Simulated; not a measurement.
**GaH6O3P: a spread of methods and bases**

Aim: run GaH6O3P under a spread of inputs, and see what each costs and gives.

Method: the settings change from run to run; program: unnamed code, Gaussian basis.

### 1 The geometry

The structure was relaxed beforehand with PBE0-D4 in a triple-zeta def2 set.

SMILES `[OH][Ga-]([OH])([OH])[PH3+]`, 11 atoms, charge 0, spin multiplicity 1.

Atoms are counted from 1 here; the program's logs count them from 0.

Bond lengths: O1–Ga2 1.801 Å, O1–H6 0.959 Å, Ga2–O3 1.801 Å, Ga2–O4 1.801 Å, Ga2–P5 2.576 Å, O3–H7 0.959 Å, O4–H8 0.959 Å, P5–H9 1.409 Å, P5–H10 1.409 Å, P5–H11 1.409 Å. Angles: Ga2–O1–H6 112.3°, O1–Ga2–O3 118.2°, O1–Ga2–O4 118.2°, O1–Ga2–P5 97.8°, O3–Ga2–O4 118.2°, O3–Ga2–P5 97.9°, O4–Ga2–P5 97.8°, Ga2–O3–H7 112.3°, Ga2–O4–H8 112.3°, Ga2–P5–H9 118.9°, Ga2–P5–H10 119.0°, Ga2–P5–H11 118.8°, H9–P5–H10 98.6°, H9–P5–H11 98.6°, H10–P5–H11 98.6°.

### 2 LC-wPBE/aug-cc-pVTZ

Set apart from the defaults: coordinates scaled by 1.12, high accuracy.

Contents of in.yaml:

```yaml
crystal:
  periodic: [false, false, false]
  atoms:
    - {symbol: O, position_ang: [-1.990513, 0.393878, 1.218075]}
    - {symbol: Ga, position_ang: [-0.247773, -0.539555, 0.815387]}
    - {symbol: O, position_ang: [1.357300, -0.094090, 1.953612]}
    - {symbol: O, position_ang: [-0.320539, -2.355789, -0.060184]}
    - {symbol: P, position_ang: [0.484512, 0.992071, -1.517851]}
    - {symbol: H, position_ang: [-1.932750, 1.004034, 2.100517]}
    - {symbol: H, position_ang: [2.017423, -0.933044, 2.074998]}
    - {symbol: H, position_ang: [-1.325734, -2.723065, -0.155276]}
    - {symbol: H, position_ang: [0.765772, 2.537263, -1.359923]}
    - {symbol: H, position_ang: [1.788041, 0.595438, -2.314814]}
    - {symbol: H, position_ang: [-0.522603, 1.058794, -2.731470]}
basis:
  gaussian: {orbitals: aug-cc-pVTZ}
hamiltonian: {xc: {name: LC-wPBE}}
accuracy: high
output: {forces: true}
```

Started as:

```
$ dft run in.yaml --threads 4 --pin off --events-out ev --progress --plain --max-ram 11315MiB
```

The log of the run, cut to the lines that bear on the results:

```text
Functional definition: LC-wPBE
  name "LC-wPBE"
  cite "Vydrov & Scuseria, J. Chem. Phys. 125, 234109 (2006) doi:10.1063/1.2409292"
  cite "Heyd & Scuseria, J. Chem. Phys. 120, 7274 (2004) doi:10.1063/1.1668634"
  cite "Ernzerhof & Perdew, J. Chem. Phys. 109, 3313 (1998) doi:10.1063/1.476928"
  cite "Perdew, Burke & Ernzerhof, Phys. Rev. Lett. 77, 3865 (1996) doi:10.1103/PhysRevLett.77.3865"
  parent pbe
[...]
6096 factors; integrals over basis functions are off by at most 5.4e-9 eV
1395 factors; integrals over basis functions are off by at most 4.1e-9 eV
[...]
mean field -67896.07094920 eV, -2495.1345857732 hartree, gradient 1.7e-8 eV, S^2 0.000000; 0 other end points of the search recorded, 0 dependent functions left out
[...]
reference -67896.07094920 eV, -2495.1345857732 hartree; 38, 38 occupied and 347, 347 virtual orbitals, 6096 factors
Total energy: -67896.07094920 eV, -2495.1345857732 hartree
Atom 0 at    -1.990513     0.393878     1.218075 Å, force     2.900003     0.815388     2.536018 eV/Å
Atom 1 at    -0.247773    -0.539555     0.815387 Å, force    -0.249852    -0.518494     0.788160 eV/Å
Atom 2 at     1.357300    -0.094090     1.953612 Å, force    -0.051840    -3.696671    -1.356205 eV/Å
Atom 3 at    -0.320539    -2.355789    -0.060184 Å, force    -3.522019     1.487283     0.949008 eV/Å
Atom 4 at     0.484512     0.992071    -1.517851 Å, force     0.743200     1.567232    -2.389862 eV/Å
Atom 5 at    -1.932750     1.004034     2.100517 Å, force     0.084092    -2.474734    -3.435119 eV/Å
Atom 6 at     2.017423    -0.933044     2.074998 Å, force    -2.784024     3.120069    -0.668117 eV/Å
Atom 7 at    -1.325734    -2.723065    -0.155276 Å, force     3.838367     1.716157     0.502547 eV/Å
Atom 8 at     0.765772     2.537263    -1.359923 Å, force    -0.475211    -2.674543    -0.337319 eV/Å
Atom 9 at     1.788041     0.595438    -2.314814 Å, force    -2.270598     0.736058     1.339766 eV/Å
Atom 10 at    -0.522603     1.058794    -2.731470 Å, force     1.787880    -0.077746     2.071122 eV/Å
Dipole moment:     0.186167     0.389954    -0.593518 e Å
```

It took 75 s on 4 threads of Arm Neoverse V2, shared host; peak memory 6.1 GiB.

Largest force 4.235 eV/Å, dipole 3.53 D.

### 3 HSE06/x2c-TZVPPall

Set apart from the defaults: charge -1, multiplicity 2, density fitting with def2-universal-jkfit, a point charge of -1.00 e beside it, high accuracy.

Contents of in.yaml:

```yaml
crystal:
  periodic: [false, false, false]
  atoms:
    - {symbol: O, position_ang: [-1.777244, 0.351677, 1.087567]}
    - {symbol: Ga, position_ang: [-0.221226, -0.481746, 0.728024]}
    - {symbol: O, position_ang: [1.211875, -0.084009, 1.744297]}
    - {symbol: O, position_ang: [-0.286195, -2.103383, -0.053735]}
    - {symbol: P, position_ang: [0.432600, 0.885778, -1.355224]}
    - {symbol: H, position_ang: [-1.725670, 0.896459, 1.875462]}
    - {symbol: H, position_ang: [1.801270, -0.833075, 1.852677]}
    - {symbol: H, position_ang: [-1.183691, -2.431308, -0.138639]}
    - {symbol: H, position_ang: [0.683725, 2.265413, -1.214217]}
    - {symbol: H, position_ang: [1.596465, 0.531641, -2.066798]}
    - {symbol: H, position_ang: [-0.466610, 0.945351, -2.438813]}
basis:
  gaussian: {orbitals: x2c-TZVPPall, fitting: {mean_field: def2-universal-jkfit}, point_charges: [{charge: -1.00, position_ang: [4.702, 0.515, -0.256]}]}
total_charge: -1
magnetization: {spin_polarized: true, initial_magnetization: 1}
hamiltonian: {xc: {name: HSE06}}
accuracy: high
output: {forces: true}
```

Same command.

The log of the run:

```text
Functional definition: HSE06
  name "HSE06"
  cite "Heyd, Scuseria & Ernzerhof, J. Chem. Phys. 118, 8207 (2003) doi:10.1063/1.1564060"
  cite "Krukau, Vydrov, Izmaylov & Scuseria, J. Chem. Phys. 125, 224106 (2006) doi:10.1063/1.2404663"
  cite "Heyd & Scuseria, J. Chem. Phys. 120, 7274 (2004) doi:10.1063/1.1668634"
  cite "Ernzerhof & Perdew, J. Chem. Phys. 109, 3313 (1998) doi:10.1063/1.476928"
  cite "Perdew, Burke & Ernzerhof, Phys. Rev. Lett. 77, 3865 (1996) doi:10.1103/PhysRevLett.77.3865"
  parent pbe
  parameter a = 0.25
  parameter omega = 0.11/bohr
  # The whole range is PBE's own exchange, as in plane waves. The composition of these papers is wPBEh.
  exchange = pbe_x - a*pbe_x_sr(omega) + a*exact_x_sr(omega)
  correlation = pbe_c
733 factors; integrals over basis functions are off by at most 1.2e0 eV
733 factors; integrals over basis functions are off by at most 3.0e-10 eV
mean field evaluation 1: about -68425.7921 eV, gradient 5.0e1 eV
mean field evaluation 2: about -68389.7205 eV, gradient 1.1e2 eV
mean field evaluation 4: about -68433.4648 eV, gradient 9.2e0 eV
mean field evaluation 8: about -68433.8930 eV, gradient 3.1e-1 eV
mean field evaluation 16: about -68433.8936 eV, gradient 1.4e-3 eV
mean field evaluation 32: about -68433.8936 eV, gradient 1.4e-7 eV
mean field -68433.89363756 eV, -2514.8992050212 hartree, gradient 7.1e-8 eV, S^2 0.751565; 7 other end points of the search recorded, 0 dependent functions left out
the calculation of the forces begins
reference -68433.89364259 eV, -2514.8992052061 hartree; 39, 38 occupied and 228, 229 virtual orbitals, 733 factors
Total energy: -68433.89364259 eV, -2514.8992052061 hartree
Relativity: scalar
Atom 0 at    -1.777244     0.351677     1.087567 Å, force    -1.060686     0.266643    -0.177785 eV/Å
Atom 1 at    -0.221226    -0.481746     0.728024 Å, force     0.120786    -0.201384     0.079676 eV/Å
Atom 2 at     1.211875    -0.084009     1.744297 Å, force     0.138750     0.203495     0.678947 eV/Å
Atom 3 at    -0.286195    -2.103383    -0.053735 Å, force     0.542134    -0.996162    -0.363294 eV/Å
Atom 4 at     0.432600     0.885778    -1.355224 Å, force     0.192527    -0.507762     0.356222 eV/Å
Atom 5 at    -1.725670     0.896459     1.875462 Å, force     0.092325     0.340608     0.456254 eV/Å
Atom 6 at     1.801270    -0.833075     1.852677 Å, force     0.148971     0.042806    -0.234185 eV/Å
Atom 7 at    -1.183691    -2.431308    -0.138639 Å, force    -0.516956    -0.050481    -0.041854 eV/Å
Atom 8 at     0.683725     2.265413    -1.214217 Å, force     0.107192     0.900028    -0.101110 eV/Å
Atom 9 at     1.596465     0.531641    -2.066798 Å, force     0.166386    -0.065391    -0.173978 eV/Å
Atom 10 at    -0.466610     0.945351    -2.438813 Å, force    -0.234527     0.037157    -0.349521 eV/Å
Dipole moment:     0.862139     0.275845    -0.309957 e Å
```

Run time: 34 s. Hardware: 4 threads of Arm Neoverse V2, shared host; peak memory 1.3 GiB.

Largest force 1.191 eV/Å, ⟨S²⟩ 0.752.

### 4 wB97X/def2-SVPD

This run has a point charge of -1.00 e beside it.

in.yaml, as its differences from that of step 3:

```diff
@@ -15,7 +15,3 @@
 basis:
-  gaussian: {orbitals: x2c-TZVPPall, fitting: {mean_field: def2-universal-jkfit}, point_charges: [{charge: -1.00, position_ang: [4.702, 0.515, -0.256]}]}
-total_charge: -1
-magnetization: {spin_polarized: true, initial_magnetization: 1}
-hamiltonian: {xc: {name: HSE06}}
-accuracy: high
-output: {forces: true}
+  gaussian: {orbitals: def2-SVPD, point_charges: [{charge: -1.00, position_ang: [5.046, -0.149, -0.674]}]}
+hamiltonian: {xc: {name: wB97X}}
```

Same command.

The log of the run, cut to the lines that bear on the results:

```text
Functional definition: wB97X
  name "wB97X"
  cite "Chai & Head-Gordon, J. Chem. Phys. 128, 084106 (2008) doi:10.1063/1.2834918"
  cite "Becke, J. Chem. Phys. 107, 8554 (1997) doi:10.1063/1.475007"
[...]
  # The coefficients of nought are those of the uniform gas.
[...]
      + exact_x_lr(omega)
[...]
      + integral(e_c_pw_opposite_spin*poly(b97_u_opposite, 1, cos1, cos2, cos3, cos4))
1629 factors; their error is unknown
600 factors; integrals over basis functions are off by at most 5.6e-6 eV
[...]
mean field -67894.36096940 eV, -2495.0717451747 hartree, gradient 2.3e-5 eV, S^2 0.000000; 0 other end points of the search recorded, 0 dependent functions left out
reference -67894.36091858 eV, -2495.0717433069 hartree; 38, 38 occupied and 141, 141 virtual orbitals, 1629 factors
Total energy: -67894.36091858 eV, -2495.0717433069 hartree
```

Run time: 7.5 s. Hardware: 4 threads of Arm Neoverse V2, shared host; peak memory 0.62 GiB.

### 5 PBEsol/def2-TZVPD

Options: D3(BJ) dispersion.

in.yaml, as its differences from that of step 4:

```diff
@@ -15,3 +15,3 @@
 basis:
-  gaussian: {orbitals: def2-SVPD, point_charges: [{charge: -1.00, position_ang: [5.046, -0.149, -0.674]}]}
-hamiltonian: {xc: {name: wB97X}}
+  gaussian: {orbitals: def2-TZVPD}
+hamiltonian: {xc: {name: PBEsol}, dispersion: d3bj}
```

Same command.

The log of the run:

```text
Functional definition: PBEsol
  name "PBEsol"
  cite "Perdew et al., Phys. Rev. Lett. 100, 136406 (2008) doi:10.1103/PhysRevLett.100.136406"
  cite "Perdew, Burke & Ernzerhof, Phys. Rev. Lett. 77, 3865 (1996) doi:10.1103/PhysRevLett.77.3865"
  parent pbesol
  exchange = pbesol_x
  correlation = pbesol_c
1509 factors; their error is unknown
mean field evaluation 1: about -67795.7938 eV, gradient 1.2e2 eV
mean field evaluation 2: about -67576.0056 eV, gradient 3.0e2 eV
mean field evaluation 4: about -67815.3677 eV, gradient 3.1e1 eV
mean field evaluation 8: about -67816.6559 eV, gradient 2.2e-1 eV
mean field evaluation 16: about -67816.6163 eV, gradient 5.5e-4 eV
mean field -67816.61625970 eV, -2492.2146797906 hartree, gradient 6.3e-5 eV, S^2 0.000000; 0 other end points of the search recorded, 0 dependent functions left out
reference -67816.61632625 eV, -2492.2146822361 hartree; 38, 38 occupied and 233, 233 virtual orbitals, 1509 factors
Total energy: -67816.71304743 eV, -2492.2182366738 hartree
```

Run time: 3.7 s. Hardware: 4 threads of Arm Neoverse V2, shared host; peak memory 0.53 GiB.

### 6 r2SCANh/def2-TZVPP

Options: density fitting with def2-universal-jkfit, a grid of angular degree 23.

in.yaml, as its differences from that of step 5:

```diff
@@ -15,3 +15,4 @@
 basis:
-  gaussian: {orbitals: def2-TZVPD}
-hamiltonian: {xc: {name: PBEsol}, dispersion: d3bj}
+  gaussian: {orbitals: def2-TZVPP, fitting: {mean_field: def2-universal-jkfit}, final_grid: {core_spheres: 8, valence_spheres: 7, degree: 23}}
+hamiltonian: {xc: {name: r2SCANh}}
+output: {forces: true}
```

Same command.

The log of the run, cut to the lines that bear on the results:

```text
Functional definition: r2SCANh
  name "r2SCANh"
  cite "Bursch, Neugebauer, Ehlert & Grimme, J. Chem. Phys. 156, 134105 (2022) doi:10.1063/5.0086040"
  cite "Furness, Kaplan, Ning, Perdew & Sun, J. Phys. Chem. Lett. 11, 8208 (2020) doi:10.1021/acs.jpclett.0c02405"
  cite "Furness, Kaplan, Ning, Perdew & Sun, J. Phys. Chem. Lett. 11, 9248 (2020) doi:10.1021/acs.jpclett.0c03077"
  parent r2scan
[...]
733 factors; integrals over basis functions are off by at most 1.2e0 eV
[...]
mean field -67906.69225728 eV, -2495.5249116459 hartree, gradient 6.8e-5 eV, S^2 0.000000; 0 other end points of the search recorded, 0 dependent functions left out
[...]
reference -67906.69226831 eV, -2495.5249120512 hartree; 38, 38 occupied and 229, 229 virtual orbitals, 733 factors
Total energy: -67906.69226831 eV, -2495.5249120512 hartree
[...]
Atom 1 at    -0.221226    -0.481746     0.728024 Å, force     0.015493     0.011350    -0.023462 eV/Å
Atom 2 at     1.211875    -0.084009     1.744297 Å, force     0.010227    -0.107198    -0.023807 eV/Å
Atom 3 at    -0.286195    -2.103383    -0.053735 Å, force    -0.107720     0.025372     0.025622 eV/Å
Atom 4 at     0.432600     0.885778    -1.355224 Å, force     0.010957     0.024097    -0.035444 eV/Å
Atom 5 at    -1.725670     0.896459     1.875462 Å, force    -0.011752    -0.061030    -0.089560 eV/Å
Atom 6 at     1.801270    -0.833075     1.852677 Å, force    -0.067141     0.086997    -0.008138 eV/Å
Atom 7 at    -1.183691    -2.431308    -0.138639 Å, force     0.103554     0.031383     0.009720 eV/Å
Atom 8 at     0.683725     2.265413    -1.214217 Å, force    -0.009981    -0.060446    -0.012216 eV/Å
Atom 9 at     1.596465     0.531641    -2.066798 Å, force    -0.052569     0.019996     0.027241 eV/Å
Atom 10 at    -0.466610     0.945351    -2.438813 Å, force     0.043884     0.001194     0.044008 eV/Å
Dipole moment:     0.170491     0.357188    -0.543670 e Å
```

It took 3.9 s on 4 threads of Arm Neoverse V2, shared host; peak memory 0.53 GiB.

Largest force 0.114 eV/Å, dipole 3.23 D.

(Part 1 of 2 ends here.)
